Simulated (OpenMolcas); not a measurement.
# Ir⁴⁺ among point charges: CASSCF and CASPT2 levels and susceptibility, part 2 of 2

Aim: the splitting of the states of Ir⁴⁺ in the field of 6 point charges, its lowest levels with spin-orbit coupling and its magnetic susceptibility.

OpenMolcas 26.06; ANO-RCC-VDZP, DKH2, active space 5 electrons in 5 orbitals (5d), orbitals: per spin and parity. Surroundings: 6 point charges of -0.85 e arranged as an octahedron (Oh), 2.21 Å from the ion. Earlier steps stand in the parts before.

**7. CASPT2: IPEA 0.25, imaginary shift 0.1 (closed shells correlated: 5s 5p)**

Contents of a.inp:

```
>>> COPY JOB001 $Project.JobIph
&CASPT2
Multistate=1 1
Frozen=14 16
IPEA=0.25
Imaginary=0.1
MaxIter=60
WThr=0.0 0.3 0.05
PrWF=0.5
NoMix
>>> COPY JOB002 $Project.JobIph
&CASPT2
Multistate=24 1 2 3 4 5 6 7 8 9 10 11 12 13 14 15 16 17 18 19 20 21 22
23 24
NoMult
Frozen=14 16
IPEA=0.25
Imaginary=0.1
MaxIter=60
WThr=0.0 0.3 0.05
PrWF=0.5
NoMix
>>> COPY JOB003 $Project.JobIph
&CASPT2
Multistate=75 1 2 3 4 5 6 7 8 9 10 11 12 13 14 15 16 17 18 19 20 21 22
23 24 25 26 27 28 29 30 31 32 33 34 35 36 37 38 39 40 41 42 43 44 45 46
47 48 49 50 51 52 53 54 55 56 57 58 59 60 61 62 63 64 65 66 67 68 69 70
71 72 73 74 75
NoMult
Frozen=14 16
IPEA=0.25
Imaginary=0.1
MaxIter=60
WThr=0.0 0.3 0.05
PrWF=0.5
NoMix
```

Launch:

```console
$ OMP_NUM_THREADS=1 MOLCAS_MEM=1689 MOLCAS_PROJECT=a pymolcas a.inp > a.log
```

What it wrote:

```text
Orbital specifications:
      -----------------------

      Symmetry species                           1   2
                                                ag  au
      Frozen orbitals                           14  16
      Inactive orbitals                          1   3
      Active orbitals                            5   0
      Secondary orbitals                         7  13
      Deleted orbitals                           0   0
      Number of basis functions                 27  32
Type of calculation                        SS-CASPT2
      Fock operator                              state-specific
      IPEA shift                                 0.25
      Real shift                                 0.00
      Imaginary shift                            0.10
      The input orbitals will be transformed to quasi-canonical
Reference energy:      -17812.1967201249
      E2 (Non-variational):      -0.1718305079
      Shift correction:          -0.0000782614
      E2 (Variational):          -0.1719087692
      Total energy:          -17812.3686288941
      Residual norm:              0.0000000394
      Reference weight:           0.96575
      Contributions to the CASPT2 correlation energy
      Active & Virtual Only:         -0.0378814329
      One Inactive Excited:          -0.0886679287
      Two Inactive Excited:          -0.0452811463
::    CASPT2 Root  1     Total energy: -17812.36862889
Orbital specifications:
      -----------------------

      Symmetry species                           1   2
                                                ag  au
      Frozen orbitals                           14  16
      Inactive orbitals                          1   3
      Active orbitals                            5   0
      Secondary orbitals                         7  13
      Deleted orbitals                           0   0
      Number of basis functions                 27  32
Type of calculation                        SS-CASPT2
      Fock operator                              state-specific
      IPEA shift                                 0.25
      Real shift                                 0.00
      Imaginary shift                            0.10
      The input orbitals will be transformed to quasi-canonical
Reference energy:      -17812.0744277143
      E2 (Non-variational):      -0.1799518299
      Shift correction:          -0.0001051444
      E2 (Variational):          -0.1800569743
      Total energy:          -17812.2544846886
      Residual norm:              0.0000009950
      Reference weight:           0.96291
      Contributions to the CASPT2 correlation energy
      Active & Virtual Only:         -0.0422623457
      One Inactive Excited:          -0.0914160547
      Two Inactive Excited:          -0.0462734295
Reference energy:      -17812.0744277143
      E2 (Non-variational):      -0.1800360749
      Shift correction:          -0.0001052928
      E2 (Variational):          -0.1801413677
      Total energy:          -17812.2545690820
      Residual norm:              0.0000009661
      Reference weight:           0.96286
      Contributions to the CASPT2 correlation energy
      Active & Virtual Only:         -0.0423184612
      One Inactive Excited:          -0.0914252834
      Two Inactive Excited:          -0.0462923303
::    CASPT2 Root  1     Total energy: -17812.25448469
::    CASPT2 Root  2     Total energy: -17812.25456908
::    CASPT2 Root  3     Total energy: -17812.25466507
::    CASPT2 Root  4     Total energy: -17812.25090642
::    CASPT2 Root  5     Total energy: -17812.25078574
::    CASPT2 Root  6     Total energy: -17812.25075592
::    CASPT2 Root  7     Total energy: -17812.24985673
::    CASPT2 Root  8     Total energy: -17812.24982977
::    CASPT2 Root  9     Total energy: -17812.24901499
::    CASPT2 Root 10     Total energy: -17812.22858966
::    CASPT2 Root 11     Total energy: -17812.22823139
::    CASPT2 Root 12     Total energy: -17812.22837263
::    CASPT2 Root 13     Total energy: -17812.22932759
::    CASPT2 Root 14     Total energy: -17812.22933201
::    CASPT2 Root 15     Total energy: -17812.22911075
::    CASPT2 Root 16     Total energy: -17812.22756095
::    CASPT2 Root 17     Total energy: -17812.22739261
::    CASPT2 Root 18     Total energy: -17812.17549980
::    CASPT2 Root 19     Total energy: -17812.17555026
::    CASPT2 Root 20     Total energy: -17812.17590578
::    CASPT2 Root 21     Total energy: -17812.17379919
::    CASPT2 Root 22     Total energy: -17812.17188159
::    CASPT2 Root 23     Total energy: -17812.17157012
::    CASPT2 Root 24     Total energy: -17812.17154628
Orbital specifications:
      -----------------------

      Symmetry species                           1   2
                                                ag  au
      Frozen orbitals                           14  16
      Inactive orbitals                          1   3
      Active orbitals                            5   0
      Secondary orbitals                         7  13
      Deleted orbitals                           0   0
      Number of basis functions                 27  32
Type of calculation                        SS-CASPT2
      Fock operator                              state-specific
      IPEA shift                                 0.25
      Real shift                                 0.00
      Imaginary shift                            0.10
      The input orbitals will be transformed to quasi-canonical
Reference energy:      -17812.0208197156
      E2 (Non-variational):      -0.1801745317
      Shift correction:          -0.0000886967
      E2 (Variational):          -0.1802632284
      Total energy:          -17812.2010829440
      Residual norm:              0.0000004302
      Reference weight:           0.96353
      Contributions to the CASPT2 correlation energy
      Active & Virtual Only:         -0.0403545540
      One Inactive Excited:          -0.0969414336
      Two Inactive Excited:          -0.0428785441
Reference energy:      -17812.0208197156
      E2 (Non-variational):      -0.1801633942
      Shift correction:          -0.0000886433
      E2 (Variational):          -0.1802520375
      Total energy:          -17812.2010717531
      Residual norm:              0.0000004300
      Reference weight:           0.96353
      Contributions to the CASPT2 correlation energy
      Active & Virtual Only:         -0.0403477978
      One Inactive Excited:          -0.0969375523
      Two Inactive Excited:          -0.0428780440
::    CASPT2 Root  1     Total energy: -17812.20108294
::    CASPT2 Root  2     Total energy: -17812.20107175
::    CASPT2 Root  3     Total energy: -17812.20112337
::    CASPT2 Root  4     Total energy: -17812.19876989
::    CASPT2 Root  5     Total energy: -17812.19759730
::    CASPT2 Root  6     Total energy: -17812.19761065
::    CASPT2 Root  7     Total energy: -17812.19758854
::    CASPT2 Root  8     Total energy: -17812.19657840
::    CASPT2 Root  9     Total energy: -17812.19663893
::    CASPT2 Root 10     Total energy: -17812.19703112
::    CASPT2 Root 11     Total energy: -17812.19531767
::    CASPT2 Root 12     Total energy: -17812.19536760
::    CASPT2 Root 13     Total energy: -17812.19396855
::    CASPT2 Root 14     Total energy: -17812.18763753
::    CASPT2 Root 15     Total energy: -17812.18758164
::    CASPT2 Root 16     Total energy: -17812.18769502
::    CASPT2 Root 17     Total energy: -17812.18324139
::    CASPT2 Root 18     Total energy: -17812.18321574
::    CASPT2 Root 19     Total energy: -17812.17629955
::    CASPT2 Root 20     Total energy: -17812.17630362
::    CASPT2 Root 21     Total energy: -17812.17607505
::    CASPT2 Root 22     Total energy: -17812.17135672
::    CASPT2 Root 23     Total energy: -17812.17074724
::    CASPT2 Root 24     Total energy: -17812.17074630
::    CASPT2 Root 25     Total energy: -17812.17073649
::    CASPT2 Root 26     Total energy: -17812.16089782
::    CASPT2 Root 27     Total energy: -17812.16082315
::    CASPT2 Root 28     Total energy: -17812.16094038
::    CASPT2 Root 29     Total energy: -17812.16060106
::    CASPT2 Root 30     Total energy: -17812.16039643
```

This run took 13 s in all on 1 thread of AMD EPYC 7R43 (Zen 3), shared host.

SS-CASPT2: lowest energy less the reference's lowest, -0.1719 hartree; reference weights 0.954 to 0.966.

States without spin-orbit coupling:

```
state  degeneracy  E (cm-1)  free-ion L (%)
  6A1           1         0         S (100)
  4T1           3     25032          G (85)
  4T2           3     25857          G (99)
   4E           2     26070         G (100)
  4A1           1     26252         G (100)
  4T2           3     30589          D (97)
  4T1           3     30777          P (85)
   4E           2     30979         D (100)
  2T2           3     36770          I (83)
  2A2           1     37280          I (90)
  2T1           3     37537          I (93)
  2T2           3     37723          I (94)
   2E           2     38032          I (98)
  2A1           1     38334         I (100)
  2T2           3     39723          D (58)
   2E           2     40691          D (87)
  2T1           3     42228          F (83)
  4T1           3     42354         F (100)
  4A2           1     42760         F (100)
  4T2           3     43228          F (97)
  2A2           1     43296          F (90)
  2T2           3     43431          F (43)
  2T1           3     45594          H (79)
   2E           2     45679          G (49)
```

With spin-orbit coupling:

```
E (cm-1)  Degeneracy  Label  2S+1               g
       0           2     Γ7     6  3.21 3.21 3.21
      47           4     Γ8     6                
   17790           2     Γ7     4  1.88 1.88 1.88
   19420           4     Γ8     4                
   24580           2     Γ7     4  3.20 3.20 3.20
   24710           4     Γ8     4                
   24940           2     Γ6     4  2.13 2.13 2.13
   24990           4     Γ8     4                
   26170           4     Γ8     4                
   26220           2     Γ7     4  3.95 3.95 3.95
   26610           2     Γ6     4  4.39 4.39 4.39
   26770           4     Γ8     4                
   27050           4     Γ8     4                
   27410           2     Γ6     4  3.39 3.39 3.39
   27500           4     Γ8     4                
   27850           4     Γ8     4                
   27940           2     Γ7     4  2.11 2.11 2.11
   30140           2     Γ6     4  2.01 2.01 2.01
   32210           2     Γ6     4  2.91 2.91 2.91
   32820           4     Γ8     4                
   33750           2     Γ7     4  3.24 3.24 3.24
   35130           4     Γ8     4                
   35240           2     Γ7     4  1.47 1.47 1.47
   37810           2     Γ6     4  0.78 0.78 0.78
```

Powder χT (cm³ K/mol): 1.15 at 2 K, 1.42 at 5 K, 1.88 at 10 K, 2.72 at 20 K, 3.74 at 50 K, 3.99 at 100 K, 4.04 at 150 K, 4.06 at 200 K, 4.07 at 250 K, 4.07 at 300 K.

A ligand-field fit to the states below 45000 cm-1 gives 10Dq = 1990 cm-1, B = 807 cm-1 and C = 3454 cm-1 (C/B = 4.28), with a deviation of 654 cm-1.

**8. The methods side by side**

A. CASSCF
B. SS-CASPT2, IPEA 0.25, imaginary shift 0.1 (closed shells correlated: 5s 5p)

| method | ground state | first gap with spin-orbit (cm-1) | χT at 300 K |
| --- | --- | --- | --- |
| A | 6A1 | 36.8 | 4.13 |
| B | 6A1 | 47.4 | 4.07 |

**9. Outcome**

The summary covers parts 1 to 2.

| quantity | value |
| --- | --- |
| method | SS-CASPT2, IPEA 0.25, imaginary shift 0.1 (closed shells correlated: 5s 5p) |
| spin-free ground state | 6A1, 1-fold in its orbital part |
| lowest level | 2-fold Γ7, g = 3.21, 3.21, 3.21 |
| next level | 47.4 cm⁻¹ |
| χT at 300 K | 4.07 cm³ K/mol |
| effective moment at 300 K | 5.71 μB |

Cost by method:

| method | time of its own steps | time with the reference |
| --- | --- | --- |
| A. CASSCF | 49 s | 49 s |
| B. SS-CASPT2, IPEA 0.25, imaginary shift 0.1, +5s 5p | 13 s | 62 s |

Times are of one thread on a shared host.

In words: An active space of the d shell alone favours high spin; real ions in strong fields can be low spin. A ligand-field fit to the states below 45000 cm-1 gives 10Dq = 1990 cm-1, B = 807 cm-1 and C = 3454 cm-1 (C/B = 4.28), with a deviation of 654 cm-1. CASPT2 does not keep the components of a term degenerate, and the means are used. The field of point charges can differ much from that of real complexes. With metal d orbitals alone active, the gaps between spin states are rough; where two lie within a few thousand cm-1, their order is open. Point charges carry no covalency, so the field is a model and not that of real ligands.
